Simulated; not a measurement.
# MnCuO2: energy against volume

The task, for MnCuO2: follow energy and moments against volume.

A COD entry behind a cell of this session may itself be a prediction, so a difference from it is no test against experiment.

Computed with an electronic-structure code (DFT PBE+U, scalar-relativistic, plane waves, PAW, unless a step's input says otherwise).

### 1 Starting point

It takes space group C2/m (No. 12, monoclinic). Conventional cell: a = 5.530 Å, b = 2.884 Å, c = 5.898 Å, α = 90.00°, β = 104.60°, γ = 90.00°. Around Mn (site symmetry 2/m) lie 6 O at 1.79 to 2.24 Å. Cu (site symmetry 2/m) is surrounded by 2 O at 2.04 Å. Around O (site symmetry m) lie 3 Mn at 1.79 to 2.24 Å and 1 Cu at 2.04 Å.

Structure file:

```
CELL_PARAMETERS angstrom
2.76500 -1.44200 0.00000
2.76500 1.44200 0.00000
-1.48671 0.00000 5.70755
ATOMIC_POSITIONS crystal
Mn 0.00000 0.00000 0.00000
Cu 0.50000 0.50000 0.50000
O 0.41600 0.41600 0.14300
O 0.58400 0.58400 0.85700
```

The structure comes from the Crystallography Open Database; it is used as listed.

### 2 The base run, which the others are set against

The input, input.yaml:

```yaml
crystal:
  lattice:
    - [2.765, -1.442, 0.0]
    - [2.765, 1.442, 0.0]
    - [-1.48671, 0.0, 5.70755]
  atoms:
    - { symbol: Mn, position: [0.0, 0.0, 0.0], spin: 3.41 }
    - { symbol: Cu, position: [0.5, 0.5, 0.5] }
    - { symbol: O, position: [0.416, 0.416, 0.143] }
    - { symbol: O, position: [0.584, 0.584, 0.857] }
basis:
  ecutwfc: 420
kpoints:
  mp_grid: { grid: [16, 16, 8] }
hamiltonian:
  xc: pbe
  hubbard:
    sites:
      - { species: Mn, l: d, u_eff: 3.9 }
      - { species: Cu, l: d, u_eff: 4.0 }
scf:
  occupations: { method: gaussian, width: 0.1 }
output:
  forces: true
  stress: true
  eigenvalues: true
  populations: true
magnetization:
  spin_polarized: true
```

It was run beforehand and gave: -2913.7367 eV/atom at zero smearing, pressure 27.36 GPa, largest force 6.867 eV/Å, no gap on the mesh, site moments Mn +3.10 μB, in 16 SCF cycles and 2.7 min.

### 3 V/V0 = 1.1, start: antiparallel moments

input.yaml, as its differences from that of step 2:

```diff
@@ -2,8 +2,8 @@
   lattice:
-    - [2.765, -1.442, 0.0]
-    - [2.765, 1.442, 0.0]
-    - [-1.48671, 0.0, 5.70755]
+    - [2.8542545192, -1.4885479265, 0.0]
+    - [2.8542545192, 1.4885479265, 0.0]
+    - [-1.5347011705, 0.0, 5.891790373]
   atoms:
-    - { symbol: Mn, position: [0.0, 0.0, 0.0], spin: 3.41 }
-    - { symbol: Cu, position: [0.5, 0.5, 0.5] }
+    - { symbol: Mn, position: [0.0, 0.0, 0.0], spin: 4.0 }
+    - { symbol: Cu, position: [0.5, 0.5, 0.5], spin: -1.0 }
     - { symbol: O, position: [0.416, 0.416, 0.143] }
```

On the command line:

```sh
$ dft run input.yaml --threads 1 --pin off --max-ram 2560MiB --backend cpu --events-out ev --progress --plain --runs-dir out
```

The program printed, cut to the lines that bear on the results:

```text
Warning: RAYON_NUM_THREADS=1 ignored (pool sized by the plan → 1); use --threads N
Mn: projections on atomic orbitals take those of the free atom [Ne] 3s2 3p6 3d5 4s2, of charge +0.00 (hamiltonian.pseudopotentials.projection_atoms); the dataset's partial waves leave at most 9.0e-7 of an orbital's norm unspanned inside its sphere
Cu: projections on atomic orbitals take those of the free atom [Ne] 3s2 3p6 3d10 4s1, of charge +0.00 (hamiltonian.pseudopotentials.projection_atoms); the dataset's partial waves leave at most 2.0e-6 of an orbital's norm unspanned inside its sphere
O: projections on atomic orbitals take those of the free atom [He] 2s2 2p4, of charge +0.00 (hamiltonian.pseudopotentials.projection_atoms); the dataset's partial waves leave at most 1.9e-8 of an orbital's norm unspanned inside its sphere
[...]
Pseudopotentials: kind: paw
Pseudopotential: Mn, paw, valence charge 15, recommended cutoff 420 eV (normal), Mn.paw
Pseudopotential: Cu, paw, valence charge 19, recommended cutoff 420 eV (normal), Cu.paw
Pseudopotential: O, paw, valence charge 6, recommended cutoff 420 eV (normal), O.paw
Functional definition: PBE
[...]
Crystal: 4 atoms, lattice volume = 50.065 Å³
Basis set: ecut = 420 eV, 989 PW (Γ), exchange–correlation on 48×48×90 points (8 copies of the dense FFT grid, shifted against one another)
Bands: 31, of which v1, the nominal top of the filled ones, is band 23 counted from 1 (22 counted from 0)
[...]
SCF iter  16: F=-11655.441680 eV  HF=-11655.441680 eV  |F-HF|=4.01e-9  |Δ(HF+E_count)|=   8.97e-9  Δρ=2.61e-6 (↑2.61e-6 ↓2.35e-6)  dr2=8.36e-9  dr2_m=1.28e-9  M=3.999 μB ∫|m|=4.143 μB  ethr=2.17e-10  ⟨swp⟩=8.9  Hψ=145013  notcnv=0
[...]
SCF converged after 16 iterations
Magnetization: 3.9995 μB (24.9997 up, 21.0003 down)
Absolute magnetization: 4.1521 μB (∫|ρ↑−ρ↓|, with the PAW one-centre terms)
Spin contamination: 0.0545 ħ² per cell (⟨S²⟩ above its minimum at these occupations)
Per-site moments (μB) at R_I (Å): [(3.224233531083682, 0.7621984210463537), (0.012871281851359904, 0.8680980695501866), (0.01061336605517477, 0.7621984210463537), (0.010613366055174994, 0.7621984210463538)]
Free energy (F): -11655.441680 eV
[...]
E sigma→0 (E₀):  -11655.441643 eV
Entropy (-TS):   -0.000075 eV (-0.019 meV/atom)
Fermi energy:    9.775279 eV
[...]
--- Forces (eV/Å), atoms counted from 1 ---
  atom   1  Mn     0.00000000     0.00000000    -0.00000000
  atom   2  Cu     0.00000000     0.00000000    -0.00000000
  atom   3  O     -1.98626686    -0.00000000     4.69505191
  atom   4  O      1.98626686     0.00000000    -4.69505191
[...]
--- Stress (GPa, compression-positive) ---
       11.647939       0.000000      -9.756395
        0.000000      16.294363      -0.000000
       -9.756387      -0.000000      -1.023845
  P = ⅓ Tr σ = 8.9728 GPa (89.728 kbar)
--- Band table (eV; the first three rows and the last of 1108) ---
[...]
Occupation matrices written to <dir>
--- Löwdin populations: 4 sites ---
  site symbol       q [e]    m [muB]
     0     Mn     13.5922     3.8386
     1     Cu     18.5211     0.0397
     2      O      6.8542     0.0431
     3      O      6.8542     0.0431
  spilling = 0.003876 (of n_electrons = 46.000000)
```

It took 1.9 min on 1 thread of AMD EPYC 7B13 (Zen 3), shared host; peak memory 1.8 GiB.

Read-out: -2913.8604 eV/atom at zero smearing, pressure 8.97 GPa, largest force 5.098 eV/Å and a gap of 0.14 eV on the mesh. Site moments in spheres: Mn +3.22 μB; cell moment 4.00 μB.

### 4 V/V0 = 1.18, start: antiparallel moments

input.yaml, as its differences from that of step 3:

```diff
@@ -2,5 +2,5 @@
   lattice:
-    - [2.8542545192, -1.4885479265, 0.0]
-    - [2.8542545192, 1.4885479265, 0.0]
-    - [-1.5347011705, 0.0, 5.891790373]
+    - [2.9218357915, -1.5237928432, 0.0]
+    - [2.9218357915, 1.5237928432, 0.0]
+    - [-1.5710388751, 0.0, 6.0312925396]
   atoms:
```

On the command line:

```sh
$ dft run input.yaml --threads 1 --pin off --max-ram 2560MiB --backend cpu --events-out ev --progress --plain --runs-dir out
```

The program printed:

```text
Warning: RAYON_NUM_THREADS=1 ignored (pool sized by the plan → 1); use --threads N
Mn: projections on atomic orbitals take those of the free atom [Ne] 3s2 3p6 3d5 4s2, of charge +0.00 (hamiltonian.pseudopotentials.projection_atoms); the dataset's partial waves leave at most 9.0e-7 of an orbital's norm unspanned inside its sphere
Cu: projections on atomic orbitals take those of the free atom [Ne] 3s2 3p6 3d10 4s1, of charge +0.00 (hamiltonian.pseudopotentials.projection_atoms); the dataset's partial waves leave at most 2.0e-6 of an orbital's norm unspanned inside its sphere
O: projections on atomic orbitals take those of the free atom [He] 2s2 2p4, of charge +0.00 (hamiltonian.pseudopotentials.projection_atoms); the dataset's partial waves leave at most 1.9e-8 of an orbital's norm unspanned inside its sphere
Engine: dft, x86_64-unknown-linux-gnu
[... 5 set-up lines as earlier in the session ...]
  parameter kappa = 0.804
  parameter beta = 0.06672455060314922
  exchange = pbe_x(kappa = kappa, mu = beta*pi^2/3)
  correlation = pbe_c(beta = beta)
Crystal: 4 atoms, lattice volume = 53.706 Å³
Basis set: ecut = 420 eV, 1053 PW (Γ), exchange–correlation on 48×48×90 points (8 copies of the dense FFT grid, shifted against one another)
Bands: 31, of which v1, the nominal top of the filled ones, is band 23 counted from 1 (22 counted from 0)
Symmetry: 4 space group operations
Space group: C2/m (ITA 12), of the structure as read, at distance tolerance 3.8e-5 Å
Magnetic group: BNS 12.58 (UNI 65), of the structure as read, at distance tolerance 3.8e-5 Å
k-points: 554 of 2048
Non-local potential: Mn, projectors of the file, l = 0: 3, l = 1: 2, l = 2: 3, l = 3: 1
Non-local potential: Cu, projectors of the file, l = 0: 3, l = 1: 2, l = 2: 3, l = 3: 1
Non-local potential: O, projectors of the file, l = 0: 2, l = 1: 2, l = 2: 1
PAW form: soft (Blöchl's): semilocal exchange-correlation on the pseudo side does not see the compensation charge
PAW one-centre angular grid: Mn, 590 points (default); XC on 64 Gauss nodes
PAW one-centre angular grid: Cu, 590 points (default); XC on 64 Gauss nodes
PAW one-centre angular grid: O, 110 points (default); XC on 64 Gauss nodes
Initial density: superposition of atomic densities (chi_scale 0.1, normalization cell, long waves kept (reshape's long-wave potential 0.44 eV rms))
Starting moments: Σ|m| = 5 μB on 2 of 4 sites
Initial wavefunctions: pseudopotential atomic-orbital guess
Functional: x = pbe(κ = 0.804, μ = 0.2195149727645171), c = pbe(β = 0.06672455060314922)
SCF iter   1: F=—  HF=-11655.673462 eV  |F-HF|=—  |Δ(HF+E_count)|=         —  Δρ=1.14e-1 (↑1.14e-1 ↓6.55e-2)  dr2=7.74e0  dr2_m=2.19e0  M=3.998 μB ∫|m|=4.401 μB  β_m=0.30  ethr=3.10e-3  ⟨swp⟩=5.1  Hψ=121299  notcnv=0  defer=60
preconditioner: auto → Kerker (q_TF=auto, 2.659 Å⁻¹)  [metal: Δε(μ)=0.005 eV  Ē_g=11.268 eV  σ=0.100 eV  W_gap=0.03  n_scr=18 (ndim 8)  ℏωp=27.8 eV  f_vac=0.022  D(μ)=0.38/eV (n_scr^D=2)]
spin=Collinear: Kerker preconditioning applied to the charge; magnetization (m = ρ↑ − ρ↓) channel mixes plain (no charge-response kernel on spin).
SCF iter   2: F=—  HF=-11654.828018 eV  |F-HF|=—  |Δ(HF+E_count)|=   8.45e-1  Δρ=5.62e-2 (↑5.62e-2 ↓4.59e-2)  dr2=5.49e-1  dr2_m=1.12e0  M=3.999 μB ∫|m|=4.460 μB  β_m=0.30  ethr=3.10e-3  ⟨swp⟩=2.9  Hψ=73415  notcnv=0  defer=2291
SCF iter   3: F=—  HF=-11655.090802 eV  |F-HF|=—  |Δ(HF+E_count)|=   2.63e-1  Δρ=3.95e-2 (↑3.95e-2 ↓3.46e-2)  dr2=2.08e-1  dr2_m=5.97e-1  M=3.996 μB ∫|m|=4.419 μB  β_m=0.30  ethr=1.19e-3  ⟨swp⟩=2.0  Hψ=48786  notcnv=0  defer=2265
SCF iter   4: F=—  HF=-11655.299399 eV  |F-HF|=—  |Δ(HF+E_count)|=   2.09e-1  Δρ=2.85e-2 (↑2.26e-2 ↓2.85e-2)  dr2=4.18e-2  dr2_m=3.12e-1  M=3.993 μB ∫|m|=4.393 μB  β_m=0.30  ethr=4.52e-4  ⟨swp⟩=2.4  Hψ=64332  notcnv=0  defer=2272
SCF iter   5: F=—  HF=-11655.400661 eV  |F-HF|=—  |Δ(HF+E_count)|=   1.01e-1  Δρ=2.07e-2 (↑1.74e-2 ↓2.07e-2)  dr2=3.23e-2  dr2_m=1.71e-1  M=3.995 μB ∫|m|=4.364 μB  β_m=0.30  ethr=9.08e-5  ⟨swp⟩=1.6  Hψ=42496  notcnv=0  defer=2248
Mixer restart at iter 5: flushing history
spin-set hold released at iteration 5 (site moments contracting): the magnetisation degrees of freedom join the quasi-Newton model from the next iteration; the mixer history was flushed
SCF iter   6: F=—  HF=-11655.456657 eV  |F-HF|=—  |Δ(HF+E_count)|=   5.60e-2  Δρ=1.53e-2 (↑1.32e-2 ↓1.53e-2)  dr2=2.60e-2  dr2_m=9.48e-2  M=3.996 μB ∫|m|=4.341 μB  β_m=0.65  ethr=7.01e-5  ⟨swp⟩=1.5  Hψ=37628  notcnv=0  defer=2252
SCF iter   7: F=—  HF=-11655.529608 eV  |F-HF|=—  |Δ(HF+E_count)|=   7.30e-2  Δρ=2.94e-3 (↑1.42e-3 ↓2.94e-3)  dr2=6.84e-3  dr2_m=1.30e-3  M=4.000 μB ∫|m|=4.252 μB  β_m=0.72  ethr=5.66e-5  ⟨swp⟩=2.0  Hψ=59797  notcnv=0  defer=2263
SCF iter   8: F=—  HF=-11655.530945 eV  |F-HF|=—  |Δ(HF+E_count)|=   1.34e-3  Δρ=2.20e-3 (↑2.20e-3 ↓8.80e-4)  dr2=3.64e-3  dr2_m=8.36e-4  M=4.000 μB ∫|m|=4.236 μB  β_m=0.80  ethr=1.49e-5  ⟨swp⟩=2.3  Hψ=60537  notcnv=0  defer=2314
SCF iter   9: F=—  HF=-11655.531507 eV  |F-HF|=—  |Δ(HF+E_count)|=   5.62e-4  Δρ=8.43e-4 (↑8.11e-4 ↓8.43e-4)  dr2=1.38e-3  dr2_m=2.26e-5  M=4.000 μB ∫|m|=4.217 μB  β_m=0.73  ethr=7.91e-6  ⟨swp⟩=2.0  Hψ=50510  notcnv=0  defer=2314
SCF iter  10: F=—  HF=-11655.531427 eV  |F-HF|=—  |Δ(HF+E_count)|=   8.01e-5  Δρ=8.09e-4 (↑8.09e-4 ↓7.51e-4)  dr2=7.65e-4  dr2_m=7.44e-6  M=4.000 μB ∫|m|=4.214 μB  β_m=0.58  ethr=3.00e-6  ⟨swp⟩=2.0  Hψ=57471  notcnv=0  defer=2316
SCF iter  11: F=—  HF=-11655.531245 eV  |F-HF|=—  |Δ(HF+E_count)|=   1.82e-4  Δρ=2.28e-4 (↑2.28e-4 ↓1.85e-4)  dr2=1.31e-4  dr2_m=1.83e-6  M=4.000 μB ∫|m|=4.213 μB  β_m=0.79  ethr=1.66e-6  ⟨swp⟩=2.0  Hψ=42652  notcnv=0  defer=2327
SCF iter  12: F=—  HF=-11655.531237 eV  |F-HF|=—  |Δ(HF+E_count)|=   7.55e-6  Δρ=1.20e-4 (↑1.20e-4 ↓1.03e-4)  dr2=2.97e-5  dr2_m=1.29e-6  M=4.000 μB ∫|m|=4.212 μB  β_m=0.89  ethr=2.85e-7  ⟨swp⟩=2.2  Hψ=45437  notcnv=0  defer=2328
SCF iter  13: F=—  HF=-11655.531233 eV  |F-HF|=—  |Δ(HF+E_count)|=   4.49e-6  Δρ=5.70e-5 (↑5.70e-5 ↓3.94e-5)  dr2=8.27e-6  dr2_m=1.34e-7  M=4.000 μB ∫|m|=4.212 μB  β_m=0.89  ethr=6.46e-8  ⟨swp⟩=2.1  Hψ=45987  notcnv=0  defer=2328
SCF iter  14: F=—  HF=-11655.531233 eV  |F-HF|=—  |Δ(HF+E_count)|=   3.24e-7  Δρ=5.22e-5 (↑5.22e-5 ↓3.87e-5)  dr2=2.82e-6  dr2_m=1.86e-7  M=4.000 μB ∫|m|=4.213 μB  β_m=0.95  ethr=1.80e-8  ⟨swp⟩=2.3  Hψ=48103  notcnv=0  defer=2328
iter 15 met the thresholds in force, and the SCF goes on: an eigenvalue changes by 1.36 meV, over its tolerance of 0.50 meV (output.eigenvalues, Limitations)
SCF iter  15: F=-11655.531232 eV  HF=-11655.531232 eV  |F-HF|=2.62e-8  |Δ(HF+E_count)|=   3.35e-7  Δρ=7.17e-6 (↑6.27e-6 ↓7.17e-6)  dr2=7.26e-8  dr2_m=4.74e-9  M=4.000 μB ∫|m|=4.213 μB  β_m=0.97  ethr=2.17e-10  ⟨swp⟩=8.1  Hψ=156590  notcnv=0
iter 16 met the thresholds in force, and the SCF goes on: an eigenvalue changes by 0.59 meV, over its tolerance of 0.50 meV (output.eigenvalues, Limitations)
SCF iter  16: F=-11655.531232 eV  HF=-11655.531232 eV  |F-HF|=5.40e-9  |Δ(HF+E_count)|=   9.80e-9  Δρ=3.71e-6 (↑2.31e-6 ↓3.71e-6)  dr2=1.47e-8  dr2_m=5.29e-10  M=4.000 μB ∫|m|=4.213 μB  β_m=1.00  ethr=1.58e-10  ⟨swp⟩=2.0  Hψ=97202  notcnv=0
Mixer restart at iter 16: flushing history
SCF iter  17: F=-11655.531232 eV  HF=-11655.531232 eV  |F-HF|=1.27e-7  |Δ(HF+E_count)|=   2.78e-8  Δρ=9.41e-6 (↑9.41e-6 ↓8.76e-6)  dr2=1.07e-7  dr2_m=1.07e-10  M=4.000 μB ∫|m|=4.213 μB  β_m=1.00  ethr=3.20e-11  ⟨swp⟩=2.0  Hψ=57409  notcnv=0  κ⁻¹=1.0e0(r=1)
SCF iter  18: F=-11655.531232 eV  HF=-11655.531232 eV  |F-HF|=1.50e-8  |Δ(HF+E_count)|=   2.27e-8  Δρ=2.73e-6 (↑2.33e-6 ↓2.73e-6)  dr2=1.26e-8  dr2_m=4.71e-11  M=4.000 μB ∫|m|=4.213 μB  ethr=3.20e-11  ⟨swp⟩=1.7  Hψ=100469  notcnv=0
SCF 1 converged in 18 iterations: F = -11655.531232 eV  dr2 = 1.26e-8
SCF converged after 18 iterations
an eigenvalue changed by more than its tolerance at an iteration that met the thresholds in force, so the SCF went on 2 times, its first undamped step at iteration 16: the last check found none over its tolerance
Magnetization: 3.9998 μB (24.9999 up, 21.0001 down)
Absolute magnetization: 4.2236 μB (∫|ρ↑−ρ↓|, with the PAW one-centre terms)
Spin contamination: 0.0742 ħ² per cell (⟨S²⟩ above its minimum at these occupations)
Per-site moments (μB) at R_I (Å): [(3.3210844922167864, 0.7802452836136846), (0.009361880963320078, 0.888652358459926), (-0.017485870113466254, 0.7802452836136846), (-0.017485870113466133, 0.7802452836136846)]
Free energy (F): -11655.531232 eV
Harris-Foulkes:  -11655.531232 eV  (|F-HF|=1.50e-8)
Internal energy: -11655.531204 eV  (E = F + TS)
E sigma→0 (E₀):  -11655.531218 eV
Entropy (-TS):   -0.000028 eV (-0.007 meV/atom)
Fermi energy:    8.597533 eV
--- Per-component energies (eV) ---
  E_band       = -861.795984
  E_kinetic    = 944.835137
  E_local      = -8176.464276  (includes V_loc(G=0)·N_el)
  E_nonlocal   = 746.569795
  E_hartree    = 3467.536234
  E_xc         = -344.707422
  E_vxc        = -441.078119  (∫ρ·V_xc dr)
  E_hubbard    = 1.828703  (on-site DFT+U / exact-exchange correction)
  E_vhub       = -25.827730  (the Hubbard potential's part of the band-sum identity)
  E_paw        = -3292.362304  (= ΣΔE_a)
  E_vpaw       = -844.914569  (= ΣTr[D̂ρ^β])
  E_aug_tail   = 0.005109  (compensation charges beyond the density's cutoff)
  E_ewald      = -5002.772179
  E_smearing   = -0.000028  (= −TS)
  E_closure    = 0.000000  (closes the sum)
  Σ components = -11655.531232   (vs F -11655.531232, Δ=0.00e0)
--- Forces (eV/Å), atoms counted from 1 ---
  atom   1  Mn     0.00000000     0.00000000     0.00000000
  atom   2  Cu     0.00000000     0.00000000     0.00000000
  atom   3  O     -1.44663223     0.00000000     3.75119740
  atom   4  O      1.44663223    -0.00000000    -3.75119740
  max |Σ_I F_I| component: 4.44e-16 eV/Å
--- Stress (GPa, compression-positive) ---
        4.567632      -0.000000      -6.360332
       -0.000000       2.911067      -0.000000
       -6.360331      -0.000000      -8.906317
  P = ⅓ Tr σ = -0.4759 GPa (-4.759 kbar)
--- Band table (eV; the first three rows and the last of 1108) ---
  k-point 0 ↑: bands = ["-102.5072", "-73.4534", "-59.9469", "-59.9120", "-59.8994", "-42.2622", "-42.1515", "-42.0351", "-10.9374", "-8.8525", "0.7985", "1.8081", "2.1552", "3.8697", "3.9389", "4.6433", "5.0627", "5.2969", "5.4276", "5.5102", "5.5384", "5.6514", "5.9120", "6.8389", "8.4665", "8.9253", "11.2137", "14.2950", "15.8203", "19.0779", "21.9794"]
  k-point 1 ↑: bands = ["-102.5072", "-73.4534", "-59.9469", "-59.9120", "-59.8993", "-42.2622", "-42.1515", "-42.0351", "-10.9318", "-8.8628", "0.8402", "1.8196", "2.1588", "3.8715", "3.9400", "4.6463", "5.0539", "5.0931", "5.2961", "5.4253", "5.4470", "5.9645", "6.0068", "6.8634", "8.4593", "9.0490", "11.2037", "14.0486", "15.9430", "19.1531", "21.9824"]
  k-point 2 ↑: bands = ["-102.5071", "-73.4533", "-59.9469", "-59.9120", "-59.8994", "-42.2623", "-42.1515", "-42.0351", "-10.9180", "-8.8877", "0.9446", "1.8543", "2.1679", "3.8772", "3.9428", "4.5220", "4.7560", "5.0615", "5.2838", "5.3123", "5.3524", "6.1603", "6.2145", "6.9182", "8.4285", "9.3874", "11.1797", "13.5153", "16.1580", "19.3254", "21.9978"]
  k-point 553 ↓: bands = ["-102.5045", "-69.1471", "-59.9465", "-59.9090", "-59.8962", "-38.2598", "-38.1766", "-37.4166", "-9.9891", "-9.1947", "2.6040", "3.0631", "3.8227", "4.6515", "4.7357", "4.7387", "5.5427", "5.6142", "5.8075", "5.9070", "7.1330", "10.7065", "11.8119", "11.9606", "12.1574", "12.2811", "12.6801", "13.4950", "18.0961", "18.1115", "20.0007"]
Occupation matrices written to <dir>
--- Löwdin populations: 4 sites ---
  site symbol       q [e]    m [muB]
     0     Mn     13.5679     3.9185
     1     Cu     18.5231     0.0349
     2      O      6.8641     0.0057
     3      O      6.8641     0.0057
  spilling = 0.003931 (of n_electrons = 46.000000)
```

Run time: 2.8 min. Hardware: 1 thread of AMD EPYC 7B13 (Zen 3), shared host; peak memory 1.9 GiB.

Result: -2913.8828 eV/atom at zero smearing, pressure -0.48 GPa, largest force 4.020 eV/Å and a gap of 0.22 eV on the mesh. Site moments in spheres: Mn +3.32 μB; cell moment 4.00 μB.

### 5 Outcome

| quantity | value |
| --- | --- |
| volume: V/V0 = 1.1 | pressure 9.0 GPa, gap on the mesh 0.14 eV, moments Mn +3.22 μB |
| volume: V/V0 = 1.18 | pressure -0.5 GPa, gap on the mesh 0.22 eV, moments Mn +3.32 μB |

The listed cell is far from this method's equilibrium (27.4 GPa, forces up to 6.87 eV/Å), so its values are not those of the relaxed crystal. The magnetic state reached may not be the lowest one.
